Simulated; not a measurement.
# Al2O3: one atom moved over a plane, part 3 of 3

This session takes Al2O3 and sets out to map the energy of atom 1 (Al) over a plane.

DFT LDA, scalar-relativistic, plane waves, PAW. Earlier steps stand in the parts before.

## (19) Point p = 0.150, q = -0.300

Contents of input.yaml:

```yaml
crystal:
  lattice:
    - [3.017482544, 0.0, 0.0]
    - [-1.508741272, 2.6132165386, 0.0]
    - [0.0, 0.0, 7.5746360022]
  atoms:
    - { symbol: Al, position: [0.0554446491, 0.0405883001, 0.2383451364] }
    - { symbol: Al, position: [0.0, 0.0, 0.722049] }
    - { symbol: O, position: [0.3333333333, 0.6666666667, 0.199454] }
    - { symbol: O, position: [0.6666666667, 0.3333333333, 0.800546] }
    - { symbol: O, position: [0.0, 0.0, 0.5] }
basis:
  ecutwfc: 420
kpoints:
  mp_grid: { grid: [12, 12, 4] }
hamiltonian:
  xc: lda
scf:
  occupations: { method: gaussian, width: 0.05 }
output:
  forces: true
  stress: true
  eigenvalues: true
  write_density: true
  write_potential: true
  elf: true
  volumetric_format: npy
```

The run is started by

```bash
dft run input.yaml --threads 1 --pin off --max-ram 2560MiB --backend cpu --events-out ev --progress --plain --runs-dir out
```

Standard output, shortened:

```text
[...]
SCF converged after 7 iterations
Free energy (F): -2696.687240 eV
[...]
E sigma→0 (E₀):  -2696.687093 eV
Entropy (-TS):   -0.000294 eV (-0.059 meV/atom)
Fermi energy:    6.334552 eV
[...]
--- Forces (eV/Å), atoms counted from 1 ---
  atom   1  Al    -1.43580647    -2.40628478     6.35665365
  atom   2  Al     0.00357261     0.00422855    -1.87840994
  atom   3  O      1.29532888     2.26328493    -2.06692949
[...]
--- Stress (GPa, compression-positive) ---
       -2.437533      -3.300586      -0.103357
       -3.300584       6.039627      -0.860165
       -0.103357      -0.860163     -28.233335
  P = ⅓ Tr σ = -8.2104 GPa (-82.104 kbar)
--- Band table (eV; the first three rows and the last of 292) ---
  k-point 0: bands = ["-16.0854", "-14.3285", "-10.2848", "-1.2584", "-1.1252", "-0.5720", "-0.0364", "1.1475", "1.1477", "2.8331", "6.0408", "6.2871", "6.2930", "8.7498", "11.5835", "14.7483", "15.2444"]
[...]
```

Run time: 66 s. Hardware: 1 thread of Intel Xeon at 2.50GHz (Skylake/Cascade Lake), shared host; peak memory 0.56 GiB.

Density in a lattice plane of the grid's cell (edges 3.02 and 7.57 Å, at 0.000 of the third edge), which holds Al and O.

Ten even steps from '0' (0.02 e/Å³) to '9' (7.62 e/Å³):
```
0000000000
0000000000
0000000000
0000000000
0000000000
0000000000
0000000000
1100000001
6410000014
9720000027
5410000014
1100000001
0000000000
0000000000
0000000000
0000000000
0000000000
0000000000
0000000000
0000000000
```
Columns run along the first of these edges and rows up along the second, over one cell in 10 and 20 even steps from the bottom left corner. Atoms in the plane (fractional): Al at (0.06, 0.24), Al at (0.00, 0.72), O at (0.00, 0.50).

ELF in the same plane.

Ten even steps from ' ' (0.01) to '@' (0.83):
```
        ......      
    ..--==++==--..  
  ..--**######**--..
    ==##%%%%%%##==  
    ..**######**..  
      ::======::    
::::::..........::::
@@@@%%++..  ..==%%@@
%%@@@@##::  ::##@@@@
::##@@%%::  ::%%@@##
%%@@@@##::  ::##@@@@
@@@@%%==..  ..==%%@@
%%##==..      ..==##
      ::--==--::..  
      ++######**::  
    ..##%%%%%%##==  
    --########**==..
  ..::==++++==--::..
      ........      
                    
```
Columns run along the first of these edges and rows up along the second, over one cell in 10 and 20 even steps from the bottom left corner. Atoms in the plane (fractional): Al at (0.06, 0.24), Al at (0.00, 0.72), O at (0.00, 0.50).

Both are smooth fields of the valence electrons: close to the nuclei they are not physical.

Maxima of ELF outside the ion cores: 0.86 in the shell around O, 0.7 Å from O; 0.86 beside O, off the lines to its neighbours, 0.7 Å from O; 0.85 on the O–Al line, 0.8 Å from O.

## (20) p = 0.150, q = 0.000

Changes to input.yaml since step 19:

```diff
@@ -6,3 +6,3 @@
   atoms:
-    - { symbol: Al, position: [0.0554446491, 0.0405883001, 0.2383451364] }
+    - { symbol: Al, position: [0.0554446491, 0.0405883001, 0.277951] }
     - { symbol: Al, position: [0.0, 0.0, 0.722049] }
@@ -23,5 +23 @@
   eigenvalues: true
-  write_density: true
-  write_potential: true
-  elf: true
-  volumetric_format: npy
```

The run is started by

```bash
dft run input.yaml --threads 1 --pin off --max-ram 2560MiB --backend cpu --events-out ev --progress --plain --runs-dir out
```

Standard output, shortened:

```text
Warning: RAYON_NUM_THREADS=1 ignored (pool sized by the plan → 1); use --threads N
[...]
[... 4 set-up lines as earlier in the session ...]
[...]
Crystal: 5 atoms, lattice volume = 59.729 Å³
Basis set: ecut = 420 eV, 1165 PW (Γ)
[...]
  atom   5  O      0.00467736     0.00879133    -0.16797368
[...]
--- Stress (GPa, compression-positive) ---
       -8.661078      -1.097465      -1.123894
       -1.097464      -5.244767      -1.998037
       -1.123893      -1.998037      -8.645955
  P = ⅓ Tr σ = -7.5173 GPa (-75.173 kbar)
--- Band table (eV; the first three rows and the last of 292) ---
  k-point 0: bands = ["-14.7075", "-14.5014", "-11.9502", "-1.2590", "0.0904", "0.5981", "0.9138", "0.9140", "1.2266", "2.2715", "4.6062", "4.6121", "6.7868", "8.7761", "11.7786", "14.8828"]
[...]
```

Run time: 42 s. Hardware: 1 thread of Intel Xeon at 2.50GHz (Skylake/Cascade Lake), shared host; peak memory 0.57 GiB.

## (21) Point p = 0.150, q = 0.300

Changes to input.yaml since step 20:

```diff
@@ -6,3 +6,3 @@
   atoms:
-    - { symbol: Al, position: [0.0554446491, 0.0405883001, 0.277951] }
+    - { symbol: Al, position: [0.0554446491, 0.0405883001, 0.3175568636] }
     - { symbol: Al, position: [0.0, 0.0, 0.722049] }
```

The run is started by

```bash
dft run input.yaml --threads 1 --pin off --max-ram 2560MiB --backend cpu --events-out ev --progress --plain --runs-dir out
```

Standard output, shortened:

```text
[...]
SCF converged after 8 iterations
Free energy (F): -2695.543823 eV
[...]
E sigma→0 (E₀):  -2695.543823 eV
Fermi energy:    5.114986 eV
[...]
--- Forces (eV/Å), atoms counted from 1 ---
  atom   1  Al     1.02441013     0.77887457   -21.50275589
  atom   2  Al    -0.01762909    -0.01726175     1.65469126
  atom   3  O      0.28462878     0.52022586     3.32560368
[...]
--- Stress (GPa, compression-positive) ---
      -10.987873       0.893290      -5.593548
        0.893290     -11.421237      -6.120233
       -5.593548      -6.120231      56.437059
  P = ⅓ Tr σ = 11.3426 GPa (113.426 kbar)
--- Band table (eV; the first three rows and the last of 292) ---
  k-point 0: bands = ["-15.2810", "-14.1770", "-12.4686", "-2.3946", "0.3083", "0.3617", "0.3625", "2.2259", "2.2908", "2.3844", "2.9890", "3.4897", "6.7395", "8.8212", "11.4852", "14.2583"]
[...]
```

Run time: 47 s. Hardware: 1 thread of Intel Xeon at 2.50GHz (Skylake/Cascade Lake), shared host; peak memory 0.57 GiB.

## (22) At p = 0.300, q = -0.150

Changes to input.yaml since step 21:

```diff
@@ -6,3 +6,3 @@
   atoms:
-    - { symbol: Al, position: [0.0554446491, 0.0405883001, 0.3175568636] }
+    - { symbol: Al, position: [0.1108892982, 0.0811766003, 0.2581480682] }
     - { symbol: Al, position: [0.0, 0.0, 0.722049] }
```

The run is started by

```bash
dft run input.yaml --threads 1 --pin off --max-ram 2560MiB --backend cpu --events-out ev --progress --plain --runs-dir out
```

Standard output, shortened:

```text
Warning: RAYON_NUM_THREADS=1 ignored (pool sized by the plan → 1); use --threads N
[...]
[... 4 set-up lines as earlier in the session ...]
[...]
Crystal: 5 atoms, lattice volume = 59.729 Å³
Basis set: ecut = 420 eV, 1165 PW (Γ)
[...]
  atom   5  O      0.24433417     0.25120372    -2.56671980
[...]
--- Stress (GPa, compression-positive) ---
       -5.138370      -4.338744       0.331002
       -4.338742       8.659393      -3.466674
        0.331001      -3.466672     -21.196593
  P = ⅓ Tr σ = -5.8919 GPa (-58.919 kbar)
--- Band table (eV; the first three rows and the last of 292) ---
  k-point 0: bands = ["-15.4829", "-14.4123", "-11.0223", "-0.9689", "-0.7477", "-0.1444", "0.5540", "1.0708", "1.0721", "2.4861", "5.5454", "5.5704", "6.4178", "8.7000", "11.7235", "14.6746"]
[...]
```

Wall time 53 s (1 thread of Intel Xeon at 2.50GHz (Skylake/Cascade Lake), shared host); peak memory 0.57 GiB.

## (23) p = 0.300, q = 0.150

Changes to input.yaml since step 22:

```diff
@@ -6,3 +6,3 @@
   atoms:
-    - { symbol: Al, position: [0.1108892982, 0.0811766003, 0.2581480682] }
+    - { symbol: Al, position: [0.1108892982, 0.0811766003, 0.2977539318] }
     - { symbol: Al, position: [0.0, 0.0, 0.722049] }
@@ -23 +23,5 @@
   eigenvalues: true
+  write_density: true
+  write_potential: true
+  elf: true
+  volumetric_format: npy
```

The run is started by

```bash
dft run input.yaml --threads 1 --pin off --max-ram 2560MiB --backend cpu --events-out ev --progress --plain --runs-dir out
```

Standard output, shortened:

```text
[...]
SCF converged after 7 iterations
Free energy (F): -2697.458389 eV
[...]
E sigma→0 (E₀):  -2697.458389 eV
Fermi energy:    5.199857 eV
[...]
--- Forces (eV/Å), atoms counted from 1 ---
  atom   1  Al     0.17916069    -1.44082365    -5.21153675
  atom   2  Al    -0.01254453    -0.01086529     0.73691903
  atom   3  O      0.41223367     2.00389114     1.14434532
[...]
--- Stress (GPa, compression-positive) ---
       -8.933296       0.147230      -3.229596
        0.147231      -5.568599      -6.278407
       -3.229596      -6.278405      10.842801
  P = ⅓ Tr σ = -1.2197 GPa (-12.197 kbar)
--- Band table (eV; the first three rows and the last of 292) ---
  k-point 0: bands = ["-14.8949", "-13.8667", "-12.7938", "-1.8162", "0.2923", "0.6724", "0.6729", "1.4922", "2.1863", "2.5847", "3.5517", "3.5676", "6.8320", "8.7740", "11.6320", "14.4344", "15.0042"]
[...]
```

Wall time 66 s (1 thread of Intel Xeon at 2.50GHz (Skylake/Cascade Lake), shared host); peak memory 0.56 GiB.

Density in a lattice plane of the grid's cell (edges 3.02 and 7.57 Å, at 0.000 of the third edge), which holds Al and O.

Ten even steps from ' ' (0.01 e/Å³) to '@' (7.75 e/Å³):
```
                    
                    
                    
                    
                    
                    
                    
....              ..
**==..          ..==
@@##::          ::##
**==..          ..==
....              ..
                    
                    
                    
                    
                    
                    
                    
                    
```
Columns run along the first of these edges and rows up along the second, over one cell in 10 and 20 even steps from the bottom left corner. Atoms in the plane (fractional): Al at (0.00, 0.72), O at (0.00, 0.50).

ELF in the same plane.

Values, 12 rows by 6 columns:
```
0.03 0.07 0.23 0.34 0.23 0.07
0.04 0.24 0.60 0.67 0.60 0.24
0.04 0.08 0.63 0.65 0.63 0.08
0.06 0.09 0.16 0.21 0.16 0.09
0.84 0.80 0.35 0.04 0.35 0.80
0.18 0.77 0.56 0.04 0.56 0.78
0.83 0.80 0.40 0.05 0.32 0.79
0.01 0.01 0.16 0.26 0.17 0.12
0.01 0.05 0.69 0.69 0.59 0.33
0.07 0.23 0.62 0.69 0.56 0.22
0.02 0.06 0.24 0.36 0.23 0.05
0.00 0.01 0.01 0.01 0.01 0.01
```
Columns run along the first of these edges and rows up along the second, over one cell in 6 and 12 even steps from the bottom left corner. Atoms in the plane (fractional): Al at (0.00, 0.72), O at (0.00, 0.50).

Both are smooth fields of the valence electrons: close to the nuclei they are not physical.

The highest ELF values outside the cores: 0.87 beside O, off the lines to its neighbours, 0.7 Å from O; 0.86 in the shell around O, 0.7 Å from O; 0.85 on the O–Al line, 0.8 Å from O.

## (24) p = -0.150, q = -0.150

Changes to input.yaml since step 23:

```diff
@@ -6,3 +6,3 @@
   atoms:
-    - { symbol: Al, position: [0.1108892982, 0.0811766003, 0.2977539318] }
+    - { symbol: Al, position: [-0.0554446491, -0.0405883001, 0.2581480682] }
     - { symbol: Al, position: [0.0, 0.0, 0.722049] }
```

The run is started by

```bash
dft run input.yaml --threads 1 --pin off --max-ram 2560MiB --backend cpu --events-out ev --progress --plain --runs-dir out
```

Standard output, shortened:

```text
[...]
SCF converged after 8 iterations
Free energy (F): -2697.484271 eV
[...]
E sigma→0 (E₀):  -2697.484271 eV
Fermi energy:    6.024452 eV
[...]
--- Forces (eV/Å), atoms counted from 1 ---
  atom   1  Al     2.73233710     1.94957260     4.76164070
  atom   2  Al    -0.00370432    -0.00313126    -1.13719703
  atom   3  O     -2.60087233    -1.82225010    -1.26589169
[...]
--- Stress (GPa, compression-positive) ---
        0.757847       3.841314       2.340836
        3.841314      -5.397125       1.432622
        2.340836       1.432621     -21.396180
  P = ⅓ Tr σ = -8.6785 GPa (-86.785 kbar)
--- Band table (eV; the first three rows and the last of 292) ---
  k-point 0: bands = ["-15.4394", "-14.4065", "-11.0236", "-0.9540", "-0.4297", "-0.1067", "0.1891", "1.0762", "1.0768", "2.5009", "5.5613", "5.5653", "6.4794", "8.7490", "11.7535", "14.8268", "15.2734"]
[...]
```

Run time: 75 s. Hardware: 1 thread of Intel Xeon at 2.50GHz (Skylake/Cascade Lake), shared host; peak memory 0.56 GiB.

Density in a lattice plane of the grid's cell (edges 3.02 and 7.57 Å, at 0.000 of the third edge), which holds Al and O.

Values in e/Å³, 12 rows by 6 columns:
```
0.04 0.05 0.08 0.11 0.08 0.05
0.09 0.16 0.31 0.45 0.31 0.16
0.07 0.13 0.35 0.44 0.35 0.13
0.14 0.16 0.15 0.13 0.15 0.16
2.02 0.91 0.19 0.07 0.19 0.91
7.64 3.11 0.30 0.07 0.31 3.10
1.92 0.84 0.17 0.06 0.18 0.87
0.22 0.20 0.13 0.12 0.15 0.18
0.06 0.14 0.32 0.44 0.35 0.09
0.08 0.16 0.31 0.47 0.35 0.15
0.04 0.05 0.08 0.11 0.09 0.05
0.02 0.02 0.02 0.03 0.02 0.02
```
Columns run along the first of these edges and rows up along the second, over one cell in 6 and 12 even steps from the bottom left corner. Atoms in the plane (fractional): Al at (0.94, 0.26), Al at (0.00, 0.72), O at (0.00, 0.50).

ELF in the same plane.

Ten even steps from ' ' (0.01) to '@' (0.82):
```
        ......      
    ..--++++==--..  
  ..--**######**--..
    ==##%%%%%%##==  
    ::**######**::  
      --======--    
::::::..........::::
@@@@%%==..  ..==%%@@
%%@@@@##::  ::##@@@@
::##@@%%::  ::%%@@**
%%@@@@##::  ::##@@@@
@@@@%%==..  ..++%%@@
++++--..    ....--++
      ::--====::    
    ::**######++    
    ==##%%%%%%##..  
  ..--**######**--  
    ..--==++++==::  
        ......      
                    
```
Columns run along the first of these edges and rows up along the second, over one cell in 10 and 20 even steps from the bottom left corner. Atoms in the plane (fractional): Al at (0.94, 0.26), Al at (0.00, 0.72), O at (0.00, 0.50).

Both are smooth fields of the valence electrons: close to the nuclei they are not physical.

Outside the cores ELF peaks at 0.86 beside O, off the lines to its neighbours, 0.7 Å from O; 0.86 in the shell around O, 0.7 Å from O; 0.85 on the O–Al line, 0.8 Å from O.

## (25) Results of the scan

Energy above the undisturbed cell in eV/cell; points alike by symmetry are filled in, and a dash was not computed:

```csv
p \ q,-0.300,-0.150,0.000,0.150,0.300
-0.300,2.577,1.490,0.779,0.867,2.430
-0.150,1.472,0.606,0.158,–,2.564
0.000,1.188,0.378,0.000,0.492,2.643
0.150,1.403,–,0.117,–,2.546
0.300,1.977,1.013,0.430,0.632,2.283
```

Pressure in GPa:

```csv
p \ q,-0.300,-0.150,0.000,0.150,0.300
-0.300,-0.7,-2.9,-3.1,0.5,11.0
-0.150,-7.8,-8.7,-7.2,–,11.5
0.000,-9.7,-10.2,-8.3,-2.1,11.9
0.150,-8.2,–,-7.5,–,11.3
0.300,-4.2,-5.9,-5.5,-1.2,9.8
```

Gap on the mesh in eV:

```csv
p \ q,-0.300,-0.150,0.000,0.150,0.300
-0.300,0.00,0.86,2.11,3.26,3.06
-0.150,0.00,0.91,2.18,–,3.27
0.000,0.00,0.93,2.20,3.36,3.50
0.150,0.00,–,2.17,–,3.25
0.300,0.00,0.85,2.11,3.26,2.98
```

Where the gap reads zero, the mesh chosen for the insulator is on the coarse side.

## (26) Results

What follows sums up all 3 parts.

| quantity | value |
| --- | --- |
| highest point | 2.643 eV/cell at (p, q) = (0.000, 0.300) |
| lowest point away from the origin | 0.117 eV/cell at (0.150, 0.000) |

What this shows: No computed point lies below the origin. Read as harmonic, the points at ±0.150 Å give force constants of 12.21 eV/Å² along p and 38.68 eV/Å² along q: the atom moves more easily along p. The gap on the mesh runs from 0.00 to 3.50 eV over the map. The final runs have no spin polarisation, so no magnetic state was tried and one may lie lower. Where a structure here is layered, its layers are held mostly by dispersion, which this level lacks, so their spacing and the stiffness across them are unreliable there. Where forces pass 15 eV/Å atoms stand far too close, the PAW spheres overlap strongly and those numbers are rough.
